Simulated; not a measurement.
**AlGa3N4: a N vacancy**

What does a N vacancy do to the electrons of AlGa3N4? The defect is relaxed in a supercell and its densities are compared with the perfect crystal's.

Program: an electronic-structure code. Level of theory: DFT PBE, scalar-relativistic, plane waves, PAW. These are calculated values, not measurements.

### Step 1. The system as given

Symmetry: P-43m, No. 215, cubic system. Conventional cell: a = 4.472 Å, b = 4.472 Å, c = 4.472 Å, α = 90.00°, β = 90.00°, γ = 90.00°. Around Al (site symmetry -43m) lie 4 N at 1.89 Å. Around Ga (site symmetry -42m) lie 4 N at 1.95 Å. N (site symmetry 3m) is surrounded by 1 Al at 1.89 Å and 3 Ga at 1.95 Å.

Coordinates:

```cif
data_structure
_symmetry_space_group_name_H-M 'P 1'
_symmetry_Int_Tables_number 1
_cell_length_a 8.9434
_cell_length_b 8.9434
_cell_length_c 8.9434
_cell_angle_alpha 90.000
_cell_angle_beta 90.000
_cell_angle_gamma 90.000
_cell_volume 715.33
loop_
_atom_site_label
_atom_site_type_symbol
_atom_site_fract_x
_atom_site_fract_y
_atom_site_fract_z
_atom_site_occupancy
Al1 Al 0.00000 0.00000 0.00000 1
Al2 Al 0.00000 0.00000 0.50000 1
Al3 Al 0.00000 0.50000 0.00000 1
Al4 Al 0.00000 0.50000 0.50000 1
Al5 Al 0.50000 0.00000 0.00000 1
Al6 Al 0.50000 0.00000 0.50000 1
Al7 Al 0.50000 0.50000 0.00000 1
Al8 Al 0.50000 0.50000 0.50000 1
Ga1 Ga 0.25000 0.25000 0.00000 1
Ga2 Ga 0.25000 0.25000 0.50000 1
Ga3 Ga 0.25000 0.75000 0.00000 1
Ga4 Ga 0.25000 0.75000 0.50000 1
Ga5 Ga 0.75000 0.25000 0.00000 1
Ga6 Ga 0.75000 0.25000 0.50000 1
Ga7 Ga 0.75000 0.75000 0.00000 1
Ga8 Ga 0.75000 0.75000 0.50000 1
Ga9 Ga 0.25000 0.00000 0.25000 1
Ga10 Ga 0.25000 0.00000 0.75000 1
Ga11 Ga 0.25000 0.50000 0.25000 1
Ga12 Ga 0.25000 0.50000 0.75000 1
Ga13 Ga 0.75000 0.00000 0.25000 1
Ga14 Ga 0.75000 0.00000 0.75000 1
Ga15 Ga 0.75000 0.50000 0.25000 1
Ga16 Ga 0.75000 0.50000 0.75000 1
Ga17 Ga 0.00000 0.25000 0.25000 1
Ga18 Ga 0.00000 0.25000 0.75000 1
Ga19 Ga 0.00000 0.75000 0.25000 1
Ga20 Ga 0.00000 0.75000 0.75000 1
Ga21 Ga 0.50000 0.25000 0.25000 1
Ga22 Ga 0.50000 0.25000 0.75000 1
Ga23 Ga 0.50000 0.75000 0.25000 1
Ga24 Ga 0.50000 0.75000 0.75000 1
N1 N 0.37786 0.37786 0.12214 1
N2 N 0.37786 0.37786 0.62214 1
N3 N 0.37786 0.87786 0.12214 1
N4 N 0.37786 0.87786 0.62214 1
N5 N 0.87786 0.37786 0.12214 1
N6 N 0.87786 0.37786 0.62214 1
N7 N 0.87786 0.87786 0.12214 1
N8 N 0.87786 0.87786 0.62214 1
N9 N 0.37786 0.12214 0.37786 1
N10 N 0.37786 0.12214 0.87786 1
N11 N 0.37786 0.62214 0.37786 1
N12 N 0.37786 0.62214 0.87786 1
N13 N 0.87786 0.12214 0.37786 1
N14 N 0.87786 0.12214 0.87786 1
N15 N 0.87786 0.62214 0.37786 1
N16 N 0.87786 0.62214 0.87786 1
N17 N 0.12214 0.37786 0.37786 1
N18 N 0.12214 0.37786 0.87786 1
N19 N 0.12214 0.87786 0.37786 1
N20 N 0.12214 0.87786 0.87786 1
N21 N 0.62214 0.37786 0.37786 1
N22 N 0.62214 0.37786 0.87786 1
N23 N 0.62214 0.87786 0.37786 1
N24 N 0.62214 0.87786 0.87786 1
N25 N 0.12214 0.12214 0.12214 1
N26 N 0.12214 0.12214 0.62214 1
N27 N 0.12214 0.62214 0.12214 1
N28 N 0.12214 0.62214 0.62214 1
N29 N 0.62214 0.12214 0.12214 1
N30 N 0.62214 0.12214 0.62214 1
N31 N 0.62214 0.62214 0.12214 1
N32 N 0.62214 0.62214 0.62214 1
```

The runs take a perfect supercell of 64 atoms; the defect goes to fractional position (0.378, 0.378, 0.122).

### Step 2. The perfect supercell

Input file input.yaml:

```yaml
crystal:
  lattice:
    - [8.943371, 0.0, 0.0]
    - [0.0, 8.943371, 0.0]
    - [0.0, 0.0, 8.943371]
  atoms:
    - { symbol: Al, position: [0.0, 0.0, 0.0] }
    - { symbol: Al, position: [0.0, 0.0, 0.5] }
    - { symbol: Al, position: [0.0, 0.5, 0.0] }
    - { symbol: Al, position: [0.0, 0.5, 0.5] }
    - { symbol: Al, position: [0.5, 0.0, 0.0] }
    - { symbol: Al, position: [0.5, 0.0, 0.5] }
    - { symbol: Al, position: [0.5, 0.5, 0.0] }
    - { symbol: Al, position: [0.5, 0.5, 0.5] }
    - { symbol: Ga, position: [0.25, 0.25, 0.0] }
    - { symbol: Ga, position: [0.25, 0.25, 0.5] }
    - { symbol: Ga, position: [0.25, 0.75, 0.0] }
    - { symbol: Ga, position: [0.25, 0.75, 0.5] }
    - { symbol: Ga, position: [0.75, 0.25, 0.0] }
    - { symbol: Ga, position: [0.75, 0.25, 0.5] }
    - { symbol: Ga, position: [0.75, 0.75, 0.0] }
    - { symbol: Ga, position: [0.75, 0.75, 0.5] }
    - { symbol: Ga, position: [0.25, 0.0, 0.25] }
    - { symbol: Ga, position: [0.25, 0.0, 0.75] }
    - { symbol: Ga, position: [0.25, 0.5, 0.25] }
    - { symbol: Ga, position: [0.25, 0.5, 0.75] }
    - { symbol: Ga, position: [0.75, 0.0, 0.25] }
    - { symbol: Ga, position: [0.75, 0.0, 0.75] }
    - { symbol: Ga, position: [0.75, 0.5, 0.25] }
    - { symbol: Ga, position: [0.75, 0.5, 0.75] }
    - { symbol: Ga, position: [0.0, 0.25, 0.25] }
    - { symbol: Ga, position: [0.0, 0.25, 0.75] }
    - { symbol: Ga, position: [0.0, 0.75, 0.25] }
    - { symbol: Ga, position: [0.0, 0.75, 0.75] }
    - { symbol: Ga, position: [0.5, 0.25, 0.25] }
    - { symbol: Ga, position: [0.5, 0.25, 0.75] }
    - { symbol: Ga, position: [0.5, 0.75, 0.25] }
    - { symbol: Ga, position: [0.5, 0.75, 0.75] }
    - { symbol: "N", position: [0.377857, 0.377857, 0.122143] }
    - { symbol: "N", position: [0.377857, 0.377857, 0.622143] }
    - { symbol: "N", position: [0.377857, 0.877857, 0.122143] }
    - { symbol: "N", position: [0.377857, 0.877857, 0.622143] }
    - { symbol: "N", position: [0.877857, 0.377857, 0.122143] }
    - { symbol: "N", position: [0.877857, 0.377857, 0.622143] }
    - { symbol: "N", position: [0.877857, 0.877857, 0.122143] }
    - { symbol: "N", position: [0.877857, 0.877857, 0.622143] }
    - { symbol: "N", position: [0.377857, 0.122143, 0.377857] }
    - { symbol: "N", position: [0.377857, 0.122143, 0.877857] }
    - { symbol: "N", position: [0.377857, 0.622143, 0.377857] }
    - { symbol: "N", position: [0.377857, 0.622143, 0.877857] }
    - { symbol: "N", position: [0.877857, 0.122143, 0.377857] }
    - { symbol: "N", position: [0.877857, 0.122143, 0.877857] }
    - { symbol: "N", position: [0.877857, 0.622143, 0.377857] }
    - { symbol: "N", position: [0.877857, 0.622143, 0.877857] }
    - { symbol: "N", position: [0.122143, 0.377857, 0.377857] }
    - { symbol: "N", position: [0.122143, 0.377857, 0.877857] }
    - { symbol: "N", position: [0.122143, 0.877857, 0.377857] }
    - { symbol: "N", position: [0.122143, 0.877857, 0.877857] }
    - { symbol: "N", position: [0.622143, 0.377857, 0.377857] }
    - { symbol: "N", position: [0.622143, 0.377857, 0.877857] }
    - { symbol: "N", position: [0.622143, 0.877857, 0.377857] }
    - { symbol: "N", position: [0.622143, 0.877857, 0.877857] }
    - { symbol: "N", position: [0.122143, 0.122143, 0.122143] }
    - { symbol: "N", position: [0.122143, 0.122143, 0.622143] }
    - { symbol: "N", position: [0.122143, 0.622143, 0.122143] }
    - { symbol: "N", position: [0.122143, 0.622143, 0.622143] }
    - { symbol: "N", position: [0.622143, 0.122143, 0.122143] }
    - { symbol: "N", position: [0.622143, 0.122143, 0.622143] }
    - { symbol: "N", position: [0.622143, 0.622143, 0.122143] }
    - { symbol: "N", position: [0.622143, 0.622143, 0.622143] }
basis:
  ecutwfc: 420
  fft_grid_basis: typed
kpoints:
  mp_grid: { grid: [2, 2, 2] }
hamiltonian:
  xc: pbe
  pseudopotentials: { kind: paw }
scf:
  occupations: { method: gaussian, width: 0.05 }
output:
  forces: true
  stress: false
  eigenvalues: true
  bader: false
  write_density: true
  volumetric_format: npy
```

Run with:

```sh
$ dft run input.yaml --threads 8 --pin off --max-ram 16384MiB --backend cpu --events-out ev --progress --plain --runs-dir out
```

What it wrote, cut to the lines that bear on the results:

```text
Warning: RAYON_NUM_THREADS=8 ignored (pool sized by the plan → 8); use --threads N
[...]
Pseudopotentials: kind: paw
Pseudopotential: Al, paw, valence charge 3, recommended cutoff 420 eV (normal), Al.paw
Pseudopotential: Ga, paw, valence charge 13, recommended cutoff 420 eV (normal), Ga.paw
Pseudopotential: N, paw, valence charge 5, recommended cutoff 420 eV (normal), N.paw
Functional definition: PBE
[...]
Crystal: 64 atoms, lattice volume = 715.326 Å³
Basis set: ecut = 420 eV, 13949 PW (Γ), exchange–correlation on 120×120×120 points (8 copies of the dense FFT grid, shifted against one another)
Bands: 312, of which v1, the nominal top of the filled ones, is band 248 counted from 1 (247 counted from 0)
[...]
SCF iter   7: F=-107423.048951 eV  HF=-107423.048951 eV  |F-HF|=3.55e-9  |Δ(HF+E_count)|=   1.62e-7  Δρ=9.25e-7  dr2=8.03e-9  ethr=2.02e-11  ⟨swp⟩=9.8  Hψ=4368  notcnv=0
[...]
SCF converged after 7 iterations
Free energy (F): -107423.048951 eV
[...]
E sigma→0 (E₀):  -107423.048951 eV
Fermi energy:    10.156448 eV
[...]
--- Forces (eV/Å), atoms counted from 1 ---
  atom   1  Al     0.00000000    -0.00000000     0.00000000
  atom   2  Al     0.00000000    -0.00000000     0.00000000
  atom   3  Al     0.00000000     0.00000000     0.00000000
  atom   4  Al     0.00000000     0.00000000    -0.00000000
  atom   5  Al     0.00000000    -0.00000000     0.00000000
  atom   6  Al     0.00000000    -0.00000000     0.00000000
  atom   7  Al     0.00000000     0.00000000     0.00000000
  atom   8  Al     0.00000000    -0.00000000     0.00000000
[...]
--- Band table (eV) ---
[...]
```

It took 4.2 s on 8 threads of Intel Xeon 6975P-C (Granite Rapids), shared host; peak memory 4.2 GiB.

### Step 3. Relaxing the defect cell


Edit input.yaml of step 2 so:

```diff
@@ -12,5 +12,5 @@
     - { symbol: Al, position: [0.5, 0.0, 0.5] }
-    - { symbol: Al, position: [0.5, 0.5, 0.0] }
+    - { symbol: Al, position: [0.4995723457, 0.4978583032, -0.0002420081], spin: 0.5 }
     - { symbol: Al, position: [0.5, 0.5, 0.5] }
-    - { symbol: Ga, position: [0.25, 0.25, 0.0] }
+    - { symbol: Ga, position: [0.2505979965, 0.2489914112, -0.0021217771], spin: 0.5 }
     - { symbol: Ga, position: [0.25, 0.25, 0.5] }
@@ -24,3 +24,3 @@
     - { symbol: Ga, position: [0.25, 0.0, 0.75] }
-    - { symbol: Ga, position: [0.25, 0.5, 0.25] }
+    - { symbol: Ga, position: [0.2507302171, 0.5029204321, 0.242535492], spin: 0.5 }
     - { symbol: Ga, position: [0.25, 0.5, 0.75] }
@@ -34,3 +34,3 @@
     - { symbol: Ga, position: [0.0, 0.75, 0.75] }
-    - { symbol: Ga, position: [0.5, 0.25, 0.25] }
+    - { symbol: Ga, position: [0.4995986343, 0.2436655589, 0.2496251447], spin: 0.5 }
     - { symbol: Ga, position: [0.5, 0.25, 0.75] }
@@ -38,3 +38,2 @@
     - { symbol: Ga, position: [0.5, 0.75, 0.75] }
-    - { symbol: "N", position: [0.377857, 0.377857, 0.122143] }
     - { symbol: "N", position: [0.377857, 0.377857, 0.622143] }
@@ -47,5 +46,5 @@
     - { symbol: "N", position: [0.377857, 0.122143, 0.377857] }
-    - { symbol: "N", position: [0.377857, 0.122143, 0.877857] }
-    - { symbol: "N", position: [0.377857, 0.622143, 0.377857] }
-    - { symbol: "N", position: [0.377857, 0.622143, 0.877857] }
+    - { symbol: "N", position: [0.3803925977, 0.1234340752, 0.8773726298] }
+    - { symbol: "N", position: [0.3802223149, 0.6246832475, 0.3827149178] }
+    - { symbol: "N", position: [0.375540667, 0.6212054452, 0.8837990542] }
     - { symbol: "N", position: [0.877857, 0.122143, 0.377857] }
@@ -55,7 +54,7 @@
     - { symbol: "N", position: [0.122143, 0.377857, 0.377857] }
-    - { symbol: "N", position: [0.122143, 0.377857, 0.877857] }
+    - { symbol: "N", position: [0.1252809991, 0.3756237206, 0.8784649381] }
     - { symbol: "N", position: [0.122143, 0.877857, 0.377857] }
     - { symbol: "N", position: [0.122143, 0.877857, 0.877857] }
-    - { symbol: "N", position: [0.622143, 0.377857, 0.377857] }
-    - { symbol: "N", position: [0.622143, 0.377857, 0.877857] }
+    - { symbol: "N", position: [0.6218791495, 0.379939363, 0.3797847301] }
+    - { symbol: "N", position: [0.6190477825, 0.3717170871, 0.8814359268] }
     - { symbol: "N", position: [0.622143, 0.877857, 0.377857] }
@@ -64,8 +63,10 @@
     - { symbol: "N", position: [0.122143, 0.122143, 0.622143] }
-    - { symbol: "N", position: [0.122143, 0.622143, 0.122143] }
+    - { symbol: "N", position: [0.1216267524, 0.6253375681, 0.1191529871] }
     - { symbol: "N", position: [0.122143, 0.622143, 0.622143] }
-    - { symbol: "N", position: [0.622143, 0.122143, 0.122143] }
+    - { symbol: "N", position: [0.6208193583, 0.1192784516, 0.1255564607] }
     - { symbol: "N", position: [0.622143, 0.122143, 0.622143] }
-    - { symbol: "N", position: [0.622143, 0.622143, 0.122143] }
+    - { symbol: "N", position: [0.6236268822, 0.6251709308, 0.1251549608] }
     - { symbol: "N", position: [0.622143, 0.622143, 0.622143] }
+magnetization:
+  spin_polarized: true
 basis:
@@ -83,5 +84,10 @@
   stress: false
-  eigenvalues: true
+  eigenvalues: false
   bader: false
-  write_density: true
+  write_density: false
   volumetric_format: npy
+  populations: true
+relax:
+  adjacent_minimum: "off"
+  max_steps: 30
+  f_tol: 0.05
```

Run with:

```sh
$ dft run input.yaml --threads 8 --pin off --max-ram 16384MiB --backend cpu --events-out ev --progress --plain --runs-dir out
```

What it wrote:

```text
settings of this run that can trade accuracy for cost: output.eigenvalues: false. Do not mix this run's numbers with those of runs without the same settings; the input reference describes each key
Warning: RAYON_NUM_THREADS=8 ignored (pool sized by the plan → 8); use --threads N
Engine: dft, x86_64-unknown-linux-gnu
[... 5 set-up lines as earlier in the session ...]
  parameter kappa = 0.804
  parameter beta = 0.06672455060314922
  exchange = pbe_x(kappa = kappa, mu = beta*pi^2/3)
  correlation = pbe_c(beta = beta)
Crystal: 63 atoms, lattice volume = 715.326 Å³
Basis set: ecut = 420 eV, 13949 PW (Γ), exchange–correlation on 120×120×120 points (8 copies of the dense FFT grid, shifted against one another)
Bands: 310, of which v1, the nominal top of the filled ones, is band 246 counted from 1 (245 counted from 0)
Symmetry: 1 space group operations
Space group: P1 (ITA 1), of the structure as read, at distance tolerance 8.9e-5 Å
Magnetic group: BNS 1.1 (UNI 1), of the structure as read, at distance tolerance 8.9e-5 Å
k-points: 8
Non-local potential: Al, projectors of the file, l = 0: 2, l = 1: 2, l = 2: 1
Non-local potential: Ga, projectors of the file, l = 0: 2, l = 1: 2, l = 2: 3, l = 3: 1
Non-local potential: N, projectors of the file, l = 0: 2, l = 1: 2, l = 2: 1
PAW form: soft (Blöchl's): semilocal exchange-correlation on the pseudo side does not see the compensation charge
PAW one-centre angular grid: Al, 110 points (default); XC on 64 Gauss nodes
PAW one-centre angular grid: Ga, 590 points (default); XC on 64 Gauss nodes
PAW one-centre angular grid: N, 110 points (default); XC on 64 Gauss nodes
Initial density: superposition of atomic densities (chi_scale 0.1, normalization cell, long waves kept (reshape's long-wave potential 0.25 eV rms))
Starting moments: Σ|m| = 2 μB on 4 of 63 sites
Initial wavefunctions: pseudopotential atomic-orbital guess
Functional: x = pbe(κ = 0.804, μ = 0.2195149727645171), c = pbe(β = 0.06672455060314922)
SCF iter   1: F=—  HF=-107059.443227 eV  |F-HF|=—  |Δ(HF+E_count)|=         —  Δρ=5.95e-2 (↑5.54e-2 ↓5.95e-2)  dr2=8.82e1  dr2_m=1.57e0  M=0.340 μB ∫|m|=0.398 μB  β_m=0.30  ethr=3.10e-3  ⟨swp⟩=5.2  Hψ=17081  notcnv=0  defer=350
preconditioner: auto → Kerker (q_TF=auto, 2.562 Å⁻¹)  [metal: Δε(μ)=0.027 eV  Ē_g=16.655 eV  σ=0.050 eV  W_gap=0.30  n_scr=202 (ndim 8)  ℏωp=30.8 eV  f_vac=0.000  D(μ)=8.06/eV (n_scr^D=32)]
spin=Collinear: Kerker preconditioning applied to the charge; magnetization (m = ρ↑ − ρ↓) channel mixes plain (no charge-response kernel on spin).
SCF iter   2: F=—  HF=-107043.382660 eV  |F-HF|=—  |Δ(HF+E_count)|=    1.61e1  Δρ=3.70e-2 (↑3.39e-2 ↓3.70e-2)  dr2=3.24e1  dr2_m=7.76e-1  M=0.306 μB ∫|m|=0.355 μB  β_m=0.30  ethr=3.10e-3  ⟨swp⟩=2.0  Hψ=7206  notcnv=0  defer=925
SCF iter   3: F=—  HF=-107035.283542 eV  |F-HF|=—  |Δ(HF+E_count)|=    8.10e0  Δρ=1.74e-2 (↑1.62e-2 ↓1.74e-2)  dr2=3.97e0  dr2_m=3.86e-1  M=0.244 μB ∫|m|=0.293 μB  β_m=0.30  ethr=3.10e-3  ⟨swp⟩=2.7  Hψ=8067  notcnv=0  defer=925
SCF iter   4: F=—  HF=-107034.732978 eV  |F-HF|=—  |Δ(HF+E_count)|=   5.51e-1  Δρ=6.51e-3 (↑6.51e-3 ↓6.14e-3)  dr2=3.51e-1  dr2_m=1.93e-1  M=0.122 μB ∫|m|=0.182 μB  β_m=0.30  ethr=8.10e-4  ⟨swp⟩=2.3  Hψ=5837  notcnv=0  defer=914
SCF iter   5: F=—  HF=-107034.794351 eV  |F-HF|=—  |Δ(HF+E_count)|=   6.14e-2  Δρ=5.13e-3 (↑5.13e-3 ↓4.60e-3)  dr2=2.01e-1  dr2_m=9.59e-2  M=0.086 μB ∫|m|=0.141 μB  β_m=0.30  ethr=7.15e-5  ⟨swp⟩=1.1  Hψ=4048  notcnv=0  defer=914
SCF iter   6: F=—  HF=-107034.841280 eV  |F-HF|=—  |Δ(HF+E_count)|=   4.69e-2  Δρ=2.83e-3 (↑2.71e-3 ↓2.83e-3)  dr2=2.53e-2  dr2_m=4.76e-2  M=0.066 μB ∫|m|=0.113 μB  β_m=0.30  ethr=4.08e-5  ⟨swp⟩=3.0  Hψ=8092  notcnv=0  defer=914
[... 150 lines left out ...]
    - { symbol: N, position: [0.37753474551777333, 0.1231046905576811, 0.37693471609158724] }
    - { symbol: N, position: [0.3777808719251381, 0.12352205350265436, 0.8796629969204457] }
    - { symbol: N, position: [0.37777204837189665, 0.6203874386646283, 0.3765384710555874] }
    - { symbol: N, position: [0.37727389771996894, 0.621260710550075, 0.8787686037054786] }
    - { symbol: N, position: [0.8777067242981909, 0.12182697257880161, 0.37822855040292286] }
    - { symbol: N, position: [0.877764907381247, 0.12206086301131665, 0.8784245841399865] }
    - { symbol: N, position: [0.8777607105465096, 0.6216411111273584, 0.37798639585597904] }
    - { symbol: N, position: [0.877958890422537, 0.6216282768258127, 0.87844500521191] }
    - { symbol: N, position: [0.12331068991890418, 0.3774167075762774, 0.3768703550765097] }
    - { symbol: N, position: [0.12361032783133419, 0.3776539820402135, 0.8796120164891684] }
    - { symbol: N, position: [0.12197032540050583, 0.8775342520020709, 0.3782309138149622] }
    - { symbol: N, position: [0.12219800051070843, 0.8776089284063507, 0.8784328786617387] }
    - { symbol: N, position: [0.6205757797852113, 0.37765153346831903, 0.37657604062885597] }
    - { symbol: N, position: [0.6213585523035725, 0.3771352674786957, 0.8788347451936391] }
    - { symbol: N, position: [0.62176013004033, 0.8776096929308288, 0.37799020397155064] }
    - { symbol: N, position: [0.6217518514999105, 0.8778510768336624, 0.8784519908596861] }
    - { symbol: N, position: [0.12328766124087233, 0.1231214575720956, 0.1226442523685678] }
    - { symbol: N, position: [0.12196889260794123, 0.12183335826824726, 0.6224863691000849] }
    - { symbol: N, position: [0.12366057942441853, 0.6203920275579469, 0.12242998671358757] }
    - { symbol: N, position: [0.12219488459583545, 0.6216337874012087, 0.6224100956548916] }
    - { symbol: N, position: [0.6205412663822133, 0.12350674761554675, 0.12243132339234675] }
    - { symbol: N, position: [0.6217639567430521, 0.12205768250238908, 0.6224244481059159] }
    - { symbol: N, position: [0.6214132357995705, 0.6212461025763691, 0.12290416612554424] }
    - { symbol: N, position: [0.6217526281262965, 0.6216258245775969, 0.6222354650090836] }
--- Löwdin populations: 63 sites ---
  site symbol       q [e]    m [muB]
     0     Al      1.8903    -0.0000
     1     Al      1.8869    -0.0000
     2     Al      1.8887    -0.0000
     3     Al      1.8903    -0.0000
     4     Al      1.8887    -0.0000
     5     Al      1.8903    -0.0000
     6     Al      2.0132    -0.0000
     7     Al      1.8887    -0.0000
     8     Ga     12.4723     0.0000
     9     Ga     12.2591    -0.0000
    10     Ga     12.2559     0.0000
    11     Ga     12.2597     0.0000
    12     Ga     12.2559     0.0000
    13     Ga     12.2598     0.0000
    14     Ga     12.2589    -0.0000
    15     Ga     12.2559     0.0000
    16     Ga     12.2590    -0.0000
    17     Ga     12.2598     0.0000
    18     Ga     12.4733     0.0000
    19     Ga     12.2559     0.0000
    20     Ga     12.2598     0.0000
    21     Ga     12.2559     0.0000
    22     Ga     12.2559     0.0000
    23     Ga     12.2589    -0.0000
    24     Ga     12.2591    -0.0000
    25     Ga     12.2598     0.0000
    26     Ga     12.2597     0.0000
    27     Ga     12.2559     0.0000
    28     Ga     12.4722     0.0000
    29     Ga     12.2559     0.0000
    30     Ga     12.2559     0.0000
    31     Ga     12.2589    -0.0000
    32      N      5.8007    -0.0000
    33      N      5.8007    -0.0000
    34      N      5.7939     0.0000
    35      N      5.8006    -0.0000
    36      N      5.7938     0.0000
    37      N      5.7939     0.0000
    38      N      5.7976     0.0000
    39      N      5.7852     0.0000
    40      N      5.7862     0.0000
    41      N      5.7862    -0.0000
    42      N      5.7988     0.0000
    43      N      5.7973     0.0000
    44      N      5.7979    -0.0000
    45      N      5.7979    -0.0000
    46      N      5.7965    -0.0000
    47      N      5.7852     0.0000
    48      N      5.7863    -0.0000
    49      N      5.7973     0.0000
    50      N      5.7979    -0.0000
    51      N      5.7862     0.0000
    52      N      5.7987     0.0000
    53      N      5.7979    -0.0000
    54      N      5.7965     0.0000
    55      N      5.7852     0.0000
    56      N      5.7973     0.0000
    57      N      5.7862    -0.0000
    58      N      5.7979    -0.0000
    59      N      5.7862     0.0000
    60      N      5.7979    -0.0000
    61      N      5.7988     0.0000
    62      N      5.7964    -0.0000
  spilling = 0.002669 (of n_electrons = 491.000000)
settings of this run that can trade accuracy for cost: output.eigenvalues: false. Do not mix this run's numbers with those of runs without the same settings; the input reference describes each key
```

Wall time 69 s (8 threads of Intel Xeon 6975P-C (Granite Rapids), shared host); peak memory 8.4 GiB.

```csv
step,energy from step 1 (eV),largest force component (eV/Å)
1,0.000,1.090
2,-0.202,0.510
3,-0.279,0.117
4,-0.282,0.020
```

(Continued in part 2 of 3.)
